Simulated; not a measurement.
# GeF2: properties of a relaxed candidate, part 2 of 3

Aim: for this structure of GeF2, see whether it has a gap, which orbitals make up the states near it and how charge is shared, tighten the relaxation and compute its phonons.

DFT PBE+D3(BJ), scalar-relativistic, plane waves, PAW. The steps go on from the part before.

## 3. Relaxing to 0.001 eV/Å, on the response runs' mesh and smearing

input.yaml reads:

```yaml
crystal:
  lattice:
    - [4.0339162033, 0.1091652275, 0.0]
    - [-1.9210545551, 3.5487950601, 0.0]
    - [0.0, 0.0, 43.42374208]
  atoms:
    - { symbol: Ge, position: [0.9391930822, 0.6550966546, 0.2358405602] }
    - { symbol: Ge, position: [0.3217633212, 0.2725264156, 0.3168524794] }
    - { symbol: F, position: [1.11012565, 0.1094596951, 0.2566199527] }
    - { symbol: F, position: [0.3966254131, 0.8136855051, 0.2166407461] }
    - { symbol: F, position: [0.4803521718, 0.7299587464, 0.3360522935] }
    - { symbol: F, position: [0.7761263617, 0.4434589833, 0.2960730869] }
  periodic: [true, true, false]
basis:
  ecutwfc: 420
kpoints:
  mp_grid: { grid: [6, 6, 1] }
hamiltonian:
  xc: pbe
  dispersion: d3bj
scf:
  occupations: { method: fixed }
output:
  forces: true
  stress: true
  eigenvalues: true
  write_density: true
  write_potential: true
  elf: true
  volumetric_format: npy
relax:
  adjacent_minimum: "off"
  f_tol: 0.001
  max_steps: 60
  cell: { stress_2d_tol: 0.005 }
```

Run with:

```sh
$ dft run input.yaml --threads 1 --pin off --max-ram 2560MiB --backend cpu --events-out ev --progress --plain --runs-dir out
```

The log of the run:

```text
Warning: RAYON_NUM_THREADS=1 ignored (pool sized by the plan → 1); use --threads N
Engine: dft, x86_64-unknown-linux-gnu
Pseudopotentials: kind: paw
Pseudopotential: Ge, paw, valence charge 14, recommended cutoff 420 eV (normal), Ge.paw
Pseudopotential: F, paw, valence charge 7, recommended cutoff 420 eV (normal), F.paw
Functional definition: PBE
  parameter kappa = 0.804
  parameter beta = 0.06672455060314922
  exchange = pbe_x(kappa = kappa, mu = beta*pi^2/3)
  correlation = pbe_c(beta = beta)
Crystal: 6 atoms, lattice volume = 630.741 Å³
Basis set: ecut = 420 eV, 12301 PW (Γ), exchange–correlation on 54×54×600 points (8 copies of the dense FFT grid, shifted against one another)
Bands: 34, of which v1, the nominal top of the filled ones, is band 28 counted from 1 (27 counted from 0)
Symmetry: 2 space group operations
Space group: C2 (ITA 5), of the structure as read, at distance tolerance 8.6e-5 Å
k-points: 13 of 36 (time reversal used)
Non-local potential: Ge, projectors of the file, l = 0: 2, l = 1: 2, l = 2: 3, l = 3: 1
Non-local potential: F, projectors of the file, l = 0: 2, l = 1: 2, l = 2: 1
PAW form: soft (Blöchl's): semilocal exchange-correlation on the pseudo side does not see the compensation charge
PAW one-centre angular grid: Ge, 590 points (default); XC on 64 Gauss nodes
PAW one-centre angular grid: F, 110 points (default); XC on 64 Gauss nodes
Initial density: superposition of atomic densities (neutral atoms: chi_scale 0, normalization atom), corrected by the library's trained network
Initial wavefunctions: pseudopotential atomic-orbital guess
Functional: x = pbe(κ = 0.804, μ = 0.2195149727645171), c = pbe(β = 0.06672455060314922)
SCF iter   1: F=—  HF=-11824.698885 eV  |F-HF|=—  |Δ(HF+E_count)|=         —  Δρ=1.03e-3  dr2=5.93e-3  ethr=1.77e-3  ⟨swp⟩=5.2  Hψ=1752  notcnv=0  defer=52
preconditioner: auto → Resta (q_TF=auto, 1.822 Å⁻¹)  ε∞=1.3  [insulator: Δε(μ)=3.816 eV  Ē_g=18.902 eV  n_scr=52 (ndim 8)  ℏωp=11.1 eV  f_vac=0.822  ε∞_Penn≈1.3  vacuum switching on, ρ_ref=2.6e-2 e/Å³]
SCF iter   2: F=—  HF=-11824.701444 eV  |F-HF|=—  |Δ(HF+E_count)|=   2.56e-3  Δρ=7.25e-4  dr2=2.20e-3  ethr=1.06e-5  ⟨swp⟩=3.1  Hψ=988  notcnv=0  defer=52
SCF iter   3: F=—  HF=-11824.701824 eV  |F-HF|=—  |Δ(HF+E_count)|=   3.80e-4  Δρ=3.68e-4  dr2=7.35e-4  ethr=3.92e-6  ⟨swp⟩=2.6  Hψ=697  notcnv=0  defer=52
SCF iter   4: F=—  HF=-11824.702106 eV  |F-HF|=—  |Δ(HF+E_count)|=   2.82e-4  Δρ=9.01e-5  dr2=3.68e-5  ethr=1.31e-6  ⟨swp⟩=2.2  Hψ=619  notcnv=0  defer=52
SCF iter   5: F=—  HF=-11824.701881 eV  |F-HF|=—  |Δ(HF+E_count)|=   2.25e-4  Δρ=3.06e-5  dr2=4.11e-6  ethr=6.57e-8  ⟨swp⟩=3.2  Hψ=828  notcnv=0  defer=52
SCF iter   6: F=—  HF=-11824.701886 eV  |F-HF|=—  |Δ(HF+E_count)|=   5.01e-6  Δρ=1.09e-5  dr2=4.24e-7  ethr=7.33e-9  ⟨swp⟩=2.2  Hψ=621  notcnv=0  defer=52
SCF iter   7: F=-11824.701887 eV  HF=-11824.701887 eV  |F-HF|=1.07e-7  |Δ(HF+E_count)|=   8.27e-7  Δρ=2.53e-6  dr2=2.38e-8  ethr=1.79e-10  ⟨swp⟩=23.5  Hψ=4216  notcnv=0
SCF 1 converged in 7 iterations: F = -11824.701887 eV  dr2 = 2.38e-8
relax step   1: F+E_penalty+E_count = -11824.70188680 eV  Δ(F+E_penalty+E_count) = +0.000e0 eV  max|allowed force component| = 3.002e-4 eV/Å  Δτ_max = 0.0000 Å  P = +0.000 N/m  Ω = 630.741 Å³  fix = [c, alpha, beta]  reactions: c +0.000 N/m; alpha +0.000, beta +0.000 N/m/rad  (7 SCF iters, dr2 threshold 1.00e-7 eV, accepted)
Crystal: 6 atoms, lattice volume = 630.731 Å³
Initial density: handed on by an earlier stage of this run
Initial wavefunctions: those handed on with the density
iter 1 solved again at ethr=3.46e-9 eV; its pass at ethr=3.10e-3 eV (dr2=1.94e-6 eV) is discarded
SCF iter   1: F=—  HF=-11824.701895 eV  |F-HF|=—  |Δ(HF+E_count)|=         —  Δρ=2.55e-5  dr2=1.96e-6  ethr=3.46e-9  ⟨swp⟩=3.4  Hψ=1680  notcnv=0  defer=20
preconditioner: auto → Resta (q_TF=auto, 1.822 Å⁻¹)  ε∞=1.3  [insulator: Δε(μ)=3.821 eV  Ē_g=18.895 eV  n_scr=52 (ndim 8)  ℏωp=11.1 eV  f_vac=0.822  ε∞_Penn≈1.3  vacuum switching on, ρ_ref=2.6e-2 e/Å³]
SCF iter   2: F=—  HF=-11824.701892 eV  |F-HF|=—  |Δ(HF+E_count)|=   3.12e-6  Δρ=1.23e-5  dr2=3.93e-7  ethr=3.46e-9  ⟨swp⟩=2.0  Hψ=587  notcnv=0  defer=20
SCF iter   3: F=—  HF=-11824.701892 eV  |F-HF|=—  |Δ(HF+E_count)|=   1.68e-7  Δρ=8.84e-6  dr2=4.21e-7  ethr=7.01e-10  ⟨swp⟩=2.6  Hψ=703  notcnv=0  defer=20
SCF iter   4: F=—  HF=-11824.701892 eV  |F-HF|=—  |Δ(HF+E_count)|=   7.72e-8  Δρ=1.94e-6  dr2=8.26e-9  ethr=7.01e-10  ⟨swp⟩=2.3  Hψ=620  notcnv=0  defer=20
SCF iter   5: F=—  HF=-11824.701892 eV  |F-HF|=—  |Δ(HF+E_count)|=   5.28e-9  Δρ=3.86e-7  dr2=5.35e-10  ethr=1.48e-11  ⟨swp⟩=3.0  Hψ=715  notcnv=0  defer=20
SCF iter   6: F=—  HF=-11824.701892 eV  |F-HF|=—  |Δ(HF+E_count)|=  8.19e-11  Δρ=1.59e-7  dr2=8.44e-11  ethr=1.00e-12  ⟨swp⟩=3.0  Hψ=779  notcnv=0  defer=20
iter 7 did not close the SCF: its close was put off until two iterations running show no level that it waits for move by more than its bar (scf_convergence_deferred on its scf_iter line)
SCF iter   7: F=-11824.701892 eV  HF=-11824.701892 eV  |F-HF|=3.18e-10  |Δ(HF+E_count)|=  6.18e-11  Δρ=3.74e-8  dr2=4.74e-12  ethr=1.00e-12  ⟨swp⟩=11.2  Hψ=2852  notcnv=0
iter 8 did not close the SCF: its close was put off until two iterations running show no level that it waits for move by more than its bar (scf_convergence_deferred on its scf_iter line)
SCF iter   8: F=-11824.701892 eV  HF=-11824.701892 eV  |F-HF|=1.29e-10  |Δ(HF+E_count)|=  1.09e-11  Δρ=1.19e-8  dr2=4.34e-13  ethr=1.00e-12  ⟨swp⟩=5.0  Hψ=1914  notcnv=0
SCF iter   9: F=-11824.701892 eV  HF=-11824.701892 eV  |F-HF|=3.51e-10  |Δ(HF+E_count)|=  6.18e-11  Δρ=3.05e-9  dr2=2.20e-14  ethr=1.00e-12  ⟨swp⟩=4.0  Hψ=1795  notcnv=0
SCF 2 converged in 9 iterations: F = -11824.701892 eV  dr2 = 2.20e-14
relax step   2: F+E_penalty+E_count = -11824.70189197 eV  Δ(F+E_penalty+E_count) = -5.166e-6 eV  max|allowed force component| = 3.120e-4 eV/Å  Δτ_max = 0.0005 Å  P = -0.001 N/m  Ω = 630.731 Å³  energy of the carried Pulay correction = +4.372e-6 eV  fix = [c, alpha, beta]  reactions: c -0.000 N/m; alpha +0.000, beta -0.000 N/m/rad  (9 SCF iters, accepted)
Crystal: 6 atoms, lattice volume = 630.715 Å³
Basis set: ecut = 420 eV, 12293 PW (Γ), exchange–correlation on 54×54×600 points (8 copies of the dense FFT grid, shifted against one another)
iter 1 solved again at ethr=2.57e-10 eV; its pass at ethr=3.10e-3 eV (dr2=1.44e-7 eV) is discarded
SCF iter   1: F=—  HF=-11824.701902 eV  |F-HF|=—  |Δ(HF+E_count)|=         —  Δρ=7.27e-6  dr2=1.53e-7  ethr=2.57e-10  ⟨swp⟩=3.0  Hψ=1785  notcnv=0
preconditioner: auto → Resta (q_TF=auto, 1.822 Å⁻¹)  ε∞=1.3  [insulator: Δε(μ)=3.821 eV  Ē_g=18.896 eV  n_scr=52 (ndim 8)  ℏωp=11.1 eV  f_vac=0.822  ε∞_Penn≈1.3  vacuum switching on, ρ_ref=2.6e-2 e/Å³]
SCF iter   2: F=—  HF=-11824.701899 eV  |F-HF|=—  |Δ(HF+E_count)|=   2.72e-6  Δρ=3.50e-6  dr2=3.21e-8  ethr=2.57e-10  ⟨swp⟩=2.0  Hψ=638  notcnv=0
SCF iter   3: F=—  HF=-11824.701899 eV  |F-HF|=—  |Δ(HF+E_count)|=   2.87e-8  Δρ=2.35e-6  dr2=2.75e-8  ethr=5.74e-11  ⟨swp⟩=2.8  Hψ=687  notcnv=0
SCF iter   4: F=—  HF=-11824.701899 eV  |F-HF|=—  |Δ(HF+E_count)|=   4.69e-9  Δρ=5.17e-7  dr2=9.58e-10  ethr=4.91e-11  ⟨swp⟩=2.4  Hψ=595  notcnv=0
SCF iter   5: F=—  HF=-11824.701899 eV  |F-HF|=—  |Δ(HF+E_count)|=  8.19e-11  Δρ=2.09e-7  dr2=1.86e-10  ethr=1.71e-12  ⟨swp⟩=3.0  Hψ=753  notcnv=0
iter 6 did not close the SCF: its close was put off until two iterations running show no level that it waits for move by more than its bar (scf_convergence_deferred on its scf_iter line)
SCF iter   6: F=-11824.701899 eV  HF=-11824.701899 eV  |F-HF|=2.51e-10  |Δ(HF+E_count)|=  9.64e-11  Δρ=5.12e-8  dr2=7.92e-12  ethr=1.00e-12  ⟨swp⟩=9.2  Hψ=2942  notcnv=0
iter 7 did not close the SCF: its close was put off until two iterations running show no level that it waits for move by more than its bar (scf_convergence_deferred on its scf_iter line)
SCF iter   7: F=-11824.701899 eV  HF=-11824.701899 eV  |F-HF|=2.91e-11  |Δ(HF+E_count)|=  2.91e-11  Δρ=1.61e-8  dr2=6.58e-13  ethr=1.00e-12  ⟨swp⟩=5.0  Hψ=1947  notcnv=0
SCF iter   8: F=-11824.701899 eV  HF=-11824.701899 eV  |F-HF|=5.82e-11  |Δ(HF+E_count)|=  8.73e-11  Δρ=4.90e-9  dr2=5.72e-14  ethr=1.00e-12  ⟨swp⟩=4.0  Hψ=1785  notcnv=0
SCF 3 converged in 8 iterations: F = -11824.701899 eV  dr2 = 5.72e-14
relax step   3: F+E_penalty+E_count = -11824.70189917 eV  Δ(F+E_penalty+E_count) = -7.207e-6 eV  max|allowed force component| = 1.442e-4 eV/Å  Δτ_max = 0.0001 Å  P = +0.000 N/m  Ω = 630.715 Å³  energy of the carried Pulay correction = +1.100e-5 eV  fix = [c, alpha, beta]  reactions: c -0.000 N/m; alpha -0.000, beta +0.000 N/m/rad  (8 SCF iters, accepted)
Initial wavefunctions: pseudopotential atomic-orbital guess (no wavefunctions were taken with the density)
iter 1 solved again at ethr=8.10e-7 eV; its pass at ethr=3.10e-3 eV (dr2=4.54e-4 eV) is discarded
SCF iter   1: F=—  HF=-11824.701694 eV  |F-HF|=—  |Δ(HF+E_count)|=         —  Δρ=1.31e-5  dr2=2.74e-8  ethr=8.10e-7  ⟨swp⟩=4.0  Hψ=2966  notcnv=0  defer=52
eigensolver tolerance schedule: the retry pair's looser diagonalisation over-reported the residual by 16534.70 of it (diagonalisation noise at an unbounded share of the residual, at the tolerance the schedule requests for it); recorded, not acted on — ethr = c·dr2/N_el stays at c = 1.0e-1
preconditioner: auto → Resta (q_TF=auto, 1.822 Å⁻¹)  ε∞=1.3  [insulator: Δε(μ)=3.821 eV  Ē_g=18.898 eV  n_scr=52 (ndim 8)  ℏωp=11.1 eV  f_vac=0.822  ε∞_Penn≈1.3  vacuum switching on, ρ_ref=2.6e-2 e/Å³]
SCF iter   2: F=—  HF=-11824.701697 eV  |F-HF|=—  |Δ(HF+E_count)|=   3.19e-6  Δρ=6.59e-6  dr2=9.33e-9  ethr=4.90e-11  ⟨swp⟩=4.8  Hψ=1343  notcnv=0  defer=52
SCF iter   3: F=—  HF=-11824.701812 eV  |F-HF|=—  |Δ(HF+E_count)|=   1.15e-4  Δρ=2.83e-6  dr2=2.43e-9  ethr=1.67e-11  ⟨swp⟩=3.4  Hψ=948  notcnv=0  defer=52
SCF iter   4: F=—  HF=-11824.701861 eV  |F-HF|=—  |Δ(HF+E_count)|=   4.85e-5  Δρ=4.66e-7  dr2=3.85e-10  ethr=4.34e-12  ⟨swp⟩=3.0  Hψ=779  notcnv=0  defer=52
SCF iter   5: F=—  HF=-11824.701864 eV  |F-HF|=—  |Δ(HF+E_count)|=   2.94e-6  Δρ=8.66e-8  dr2=2.74e-11  ethr=6.88e-13 (applied; sched 1.00e-12)  ⟨swp⟩=3.2  Hψ=950  notcnv=0  defer=52
SCF iter   6: F=—  HF=-11824.701864 eV  |F-HF|=—  |Δ(HF+E_count)|=   1.93e-7  Δρ=3.19e-8  dr2=4.22e-12  ethr=4.89e-14 (applied; sched 1.00e-12)  ⟨swp⟩=3.3  Hψ=897  notcnv=0  defer=52
SCF iter   7: F=—  HF=-11824.701864 eV  |F-HF|=—  |Δ(HF+E_count)|=   1.08e-8  Δρ=1.85e-8  dr2=2.08e-12  ethr=7.53e-15 (applied; sched 1.00e-12)  ⟨swp⟩=2.2  Hψ=680  notcnv=0  defer=52
SCF iter   8: F=-11824.701864 eV  HF=-11824.701864 eV  |F-HF|=1.13e-10  |Δ(HF+E_count)|=  1.00e-10  Δρ=2.70e-9  dr2=3.71e-14  ethr=1.00e-12  ⟨swp⟩=16.8  Hψ=2771  notcnv=0
SCF 4 converged in 8 iterations: F = -11824.701864 eV  dr2 = 3.71e-14
relax step   4: F+E_penalty+E_count = -11824.70186392 eV  Δ(F+E_penalty+E_count) = +3.525e-5 eV  max|allowed force component| = 1.454e-4 eV/Å  Δτ_max = 0.0000 Å  P = -0.000 N/m  Ω = 630.715 Å³  fix = [c, alpha, beta]  reactions: c -0.000 N/m; alpha -0.000, beta +0.000 N/m/rad  stress off target by 3.19e-3 N/m on what of the cell is left free  SCF on the basis re-selected at this cell (its energy is not comparable with the rows above)  (8 SCF iters)
basis re-selected at this cell: Δ(F+E_penalty+E_count) = +3.525e-5 eV, ΔP = -0.000 N/m vs the last step (what re-selecting the basis moved, of the pressure what is left beyond the Pulay correction that the steps carried, after the strain that the cell walked since its last selection, with what the two solves' SCF thresholds leave and, on support functions, any second-order correction that the steps lacked; it is no measure of the basis error at this ecutwfc). This SCF's stress stands 3.19e-3 N/m from its target on what of the cell is left free (relax.cell.stress_2d_tol is 5.00e-3 N/m) and its largest allowed force component is 1.45e-4 eV/Å (relax.f_tol is 1.00e-3 eV/Å): within both
WARN: The output density's exchange-correlation potential varies sharply where the density is thin. Do not read a vacuum level from v_tot or v_xc, or from such a field of the output density. On a cell that repeats whose density bears no net charge and no dipole along the vacuum's axis use v_es (v_loc + v_h of the components); under efield.dipole_correction with no amplitude use v_es + v_field, which holds any external_charges[].barrier, or the levels of the report's work_function block, which leave it out; under a non-zero efield.amplitude the vacuum is tilted and has no level; on a cell that repeats and bears such a dipole with no correction it is tilted too, and efield.dipole_correction with no amplitude gives each side of its ramp a level where efield: is served; in a cell that repeats whose density bears a net charge (total_charge, or a fill off its count) it is curved and has none; of a slab under crystal.periodic whose density bears no net charge use v_es, which has a level on each side, short of where the two are joined; of another it falls or rises all the way out and has none; of a slab beside external_charges read slab_vacuum_level instead, which it has where they leave it neutral. The grid or the basis barely resolves most such structure, and the values can differ between equally converged runs; as a rule a tighter scf.convergence.dr2_threshold does not remove it. Where the density itself ripples (under the LDA too) a higher basis.ecutwfc lessens it. The files hold the spikes' plane waves up to the density's cutoff. Files: v_tot_of_output_density and the like, and their columns of v_z.tsv (output.write_potential); v_xc_of_output_density and the like, and their columns of v_comp_z.tsv (output.write_potential_components). Measured: with its Gaussian average of σ = 0.25 Å subtracted twice, the exchange-correlation potential is over 0.1 eV at 45 of the grid points where the equally averaged density (valence and model cores) is under 1e-3 e/Å³, and 0.172 eV at the most among them, at an averaged density of 9.6e-4 e/Å³. The input density's (outcome.potential() and, of a run that writes arrays, v_tot and v_xc) is over 0.1 eV, so measured, at 45 points of its own thin density, 0.172 eV at the most. See output.write_potential in the manual, Limitations
SCF converged after 8 iterations
Free energy (F): -11824.701864 eV
Harris-Foulkes:  -11824.701864 eV  (|F-HF|=1.13e-10)
Internal energy: -11824.701864 eV  (E = F + TS)
E sigma→0 (E₀):  -11824.701864 eV
Fermi energy:    -7.177293 eV
--- Per-component energies (eV) ---
  E_band       = -1119.966855
  E_kinetic    = 1038.674084
  E_local      = -177512.925367  (includes V_loc(G=0)·N_el)
  E_nonlocal   = 1120.433418
  E_hartree    = 87816.571309
  E_xc         = -466.803376
  E_vxc        = -532.718370  (∫ρ·V_xc dr)
  E_paw        = -4829.047919  (= ΣΔE_a)
  E_vpaw       = -866.581905  (= ΣTr[D̂ρ^β])
  E_aug_tail   = 0.008615  (compensation charges beyond the density's cutoff)
  E_ewald      = 81008.934825
  E_disp       = -0.547452  (pairwise vdW)
  E_smearing   = -0.000000  (= −TS)
  E_closure    = -0.000000  (closes the sum)
  Σ components = -11824.701864   (vs F -11824.701864, Δ=0.00e0)
--- Forces (eV/Å), atoms counted from 1 ---
  atom   1  Ge    -0.00010258     0.00003547     0.00014536
  atom   2  Ge     0.00008198    -0.00007113    -0.00014536
  atom   3  F     -0.00011129    -0.00001478    -0.00012395
  atom   4  F      0.00000838     0.00009803     0.00009035
  atom   5  F      0.00008072     0.00005624    -0.00009035
  atom   6  F      0.00004281    -0.00010379     0.00012395
  max |Σ_I F_I| component: 3.25e-8 eV/Å
--- 2D stress c σ (N/m, compression-positive) ---
        0.001374      -0.002634       0.000000
       -0.002634      -0.001665      -0.000000
        0.000000      -0.000000       0.000000
  P = ½ c Tr σ = -0.0001 N/m
--- Band table (eV; the first three rows and the last of 13) ---
  k-point 0: bands = ["-30.4393", "-30.4348", "-30.3283", "-30.3262", "-30.1413", "-30.1400", "-30.0890", "-30.0885", "-30.0073", "-30.0059", "-28.9664", "-28.7883", "-28.1325", "-28.0443", "-13.4612", "-12.9922", "-11.1330", "-11.0987", "-10.3926", "-10.3923", "-10.2823", "-9.8109", "-9.7383", "-9.6420", "-9.3540", "-9.2315", "-8.8692", "-7.9824", "-3.3563", "-3.1278", "-0.5895 (-0.5895°)", "-0.4771 (-0.4771°)", "-0.0546", "0.0659"]
  k-point 1: bands = ["-30.4419", "-30.4371", "-30.3289", "-30.3265", "-30.1406", "-30.1394", "-30.0889", "-30.0884", "-30.0067", "-30.0055", "-28.9325", "-28.7750", "-28.1347", "-28.0585", "-13.6333", "-13.2403", "-11.1921", "-11.1400", "-10.6581", "-10.3573", "-10.1665", "-9.7625", "-9.6891", "-9.6272", "-9.3724", "-9.1925", "-8.4534", "-7.8082", "-3.2512", "-2.9519", "-0.7877 (-0.7877°)", "-0.4461 (-0.4461°)", "0.0327", "0.3350"]
  k-point 2: bands = ["-30.4472", "-30.4413", "-30.3303", "-30.3274", "-30.1391", "-30.1382", "-30.0887", "-30.0881", "-30.0054", "-30.0047", "-28.8528", "-28.7532", "-28.1406", "-28.0921", "-13.9352", "-13.6760", "-11.2579", "-11.1844", "-10.8635", "-10.4431", "-10.0391", "-9.7654", "-9.7197", "-9.5913", "-9.3555", "-9.0928", "-7.7739", "-7.4201", "-3.1010", "-2.5622", "-1.2116", "-0.4938 (-0.4938°)", "0.3565", "0.6234"]
  k-point 12: bands = ["-30.4311", "-30.4237", "-30.3540", "-30.3486", "-30.1381", "-30.1352", "-30.0863", "-30.0859", "-30.0103", "-30.0087", "-28.7241", "-28.6346", "-28.2233", "-28.1990", "-14.3941", "-13.8502", "-11.1032", "-11.0497", "-10.6082", "-10.4890", "-10.3507", "-9.9616", "-9.9042", "-9.4186", "-9.2634", "-8.9642", "-7.4016", "-7.3934", "-2.6063", "-2.1194", "-1.6525", "-1.0715", "0.3508", "0.7527"]
  ° read free of the cell's end (the report's vacuum.weakly_bound_levels)
--- Relaxed structure (3 steps of the walk, 3 accepted, 1 SCFs on fresh bases) ---
  F+E_penalty+E_count = -11824.70186392 eV   max|allowed force component| = 1.454e-4 eV/Å   (the final SCF, on the basis selected at the relaxed cell)
  cell:  # Å, volume = 630.7152 Å³
    - [4.034139336778162, 0.1085992323089341, -4.597571165013823e-100]
    - [-1.9216563225028722, 3.5487055330054895, 1.570642111229646e-100]
    - [-4.9289336691161894e-99, -7.462912448287653e-100, 43.42374208]
  atoms:
    - { symbol: Ge, position: [0.9392144971165816, 0.6550460277741258, 0.23583787936522066] }
    - { symbol: Ge, position: [0.3217126944407926, 0.272547830449915, 0.3168551602347794] }
    - { symbol: F, position: [1.1101909373676304, 0.10941305378154725, 0.2566215312509253] }
    - { symbol: F, position: [0.39667774688345553, 0.8136437371266593, 0.21663859358219745] }
    - { symbol: F, position: [0.48031040379332574, 0.7300110802167888, 0.3360544460178026] }
    - { symbol: F, position: [0.7760797204482139, 0.44352427070096395, 0.2960715083490747] }
```

Wall time 65 s (1 thread of Intel Xeon 6975P-C (Granite Rapids), shared host); peak memory 0.8 GiB.

The steps of the relaxation:

| step | energy from step 1 (eV/cell) | largest force component (eV/Å) | area (Å²) |
| --- | --- | --- | --- |
| 1 | 0.0000 | 0.0003 | 14.525 |
| 2 | 0.0000 | 0.0003 | 14.525 |
| 3 | 0.0000 | 0.0001 | 14.525 |
| 4 | 0.0000 | 0.0001 | 14.525 |

Step 1 is the start. The plane-wave basis is chosen anew at step 4, where the geometry repeats and the energy can jump.

|  | before | after |
| --- | --- | --- |
| a (Å) | 4.035 | 4.036 |
| b (Å) | 4.035 | 4.036 |
| γ (°) | 116.9 | 116.9 |
| area (Å²/atom) | 2.42 | 2.42 |
| thickness between outermost nuclei (Å) | 5.19 | 5.19 |
| shortest distance (Å) | 1.856 | 1.856 |
| layer group | c211 (No. 10) | c211 (No. 10) |

The maps below are laid out on this run's own conventional cell (a, b, c = 6.878, 4.224, 43.424 Å).

Density in a lattice plane of the grid's cell (edges 6.88 and 43.42 Å, at 0.105 of the third edge), which holds F.

Ten even steps from '0' (0.00 e/Å³) to '9' (11.32 e/Å³):
```
000000
000000
000000
000000
000000
000000
000000
000000
000000
000000
000000
000000
001000
000090
700000
000000
000000
000000
000000
000000
```
Columns run along the first of these edges and rows up along the second, over one cell in 6 and 20 even steps from the bottom left corner. Atoms in the plane (fractional): F at (0.00, 0.26), F at (0.29, 0.22), F at (0.38, 0.34), F at (0.67, 0.30).

ELF in the same plane.

Values, 12 rows by 6 columns:
```
0.00 0.00 0.00 0.00 0.00 0.00
0.00 0.00 0.00 0.00 0.00 0.00
0.00 0.00 0.00 0.00 0.00 0.00
0.00 0.00 0.00 0.00 0.00 0.00
0.00 0.00 0.00 0.00 0.00 0.00
0.00 0.00 0.00 0.00 0.00 0.00
0.00 0.00 0.00 0.00 0.00 0.00
0.74 0.13 0.73 0.59 0.04 0.09
0.66 0.16 0.07 0.44 0.65 0.11
0.00 0.01 0.02 0.00 0.00 0.00
0.00 0.00 0.00 0.00 0.00 0.00
0.00 0.00 0.00 0.00 0.00 0.00
```
Columns run along the first of these edges and rows up along the second, over one cell in 6 and 12 even steps from the bottom left corner. Atoms in the plane (fractional): F at (0.00, 0.26), F at (0.29, 0.22), F at (0.38, 0.34), F at (0.67, 0.30).

Both are smooth fields of the valence electrons: close to the nuclei they are not physical.

The highest ELF values outside the cores: 0.84 beside Ge, off the lines to its neighbours, 1.3 Å from Ge; 0.83 in the shell around F, 0.5 Å from F; 0.83 beside F, off the lines to its neighbours, 0.6 Å from F.

(Continued in part 3 of 3.)
